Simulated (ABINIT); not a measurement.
Here is an ABINIT 10.8.3 (patched build) calculation.

Contents of run.abi:

```
pp_dirpath "./"
pseudos "Zn.hgh, Sc.hgh"

acell 3*1.0 Angstrom
rprim
     3.3940840028     0.0000000000     0.0000000000
     0.0000000000     3.3940840028     0.0000000000
     0.0000000000     0.0000000000     3.3940840028
ntypat 2
znucl 30 21
natom 2
typat 1 2
xred
     0.5000000000     0.5000000000     0.5000000000
     0.0000000000     0.0000000000     0.0000000000
chkprim 0
chksymtnons 0
tolsym 1.0e-6

ecut 734.707429 eV

kptopt 1
ngkpt 6 6 6
nshiftk 1
shiftk 0.0 0.0 0.0

ixc 1

nband 14
occopt 3
tsmear 0.05 eV

nspinor 2
nspden 1
so_psp 2*1

nstep 100
tolvrs 1.0e-10

iomode 3
prtwf 0
prtden 0
prteig 0
prtebands 0
enunit 2
```

Potentials or basis: HGH LDA.

Command:

```sh
$ abinit run.abi > log 2>&1
```

(1) Predict the band gap on the k mesh.

(2) Estimate the pressure.

Results:

(1) none (metal or under the smearing width).

(2) -12.9 GPa.

Caveat: HGH potentials are hard and often keep d shells in the core, so these values are rough.

Cost: the LDA-Teter single point with spin-orbit coupling behind this (2 atoms in its input) took 32 s (wall time) on one thread of Arm Neoverse V1. The host was shared, so the time is rough.
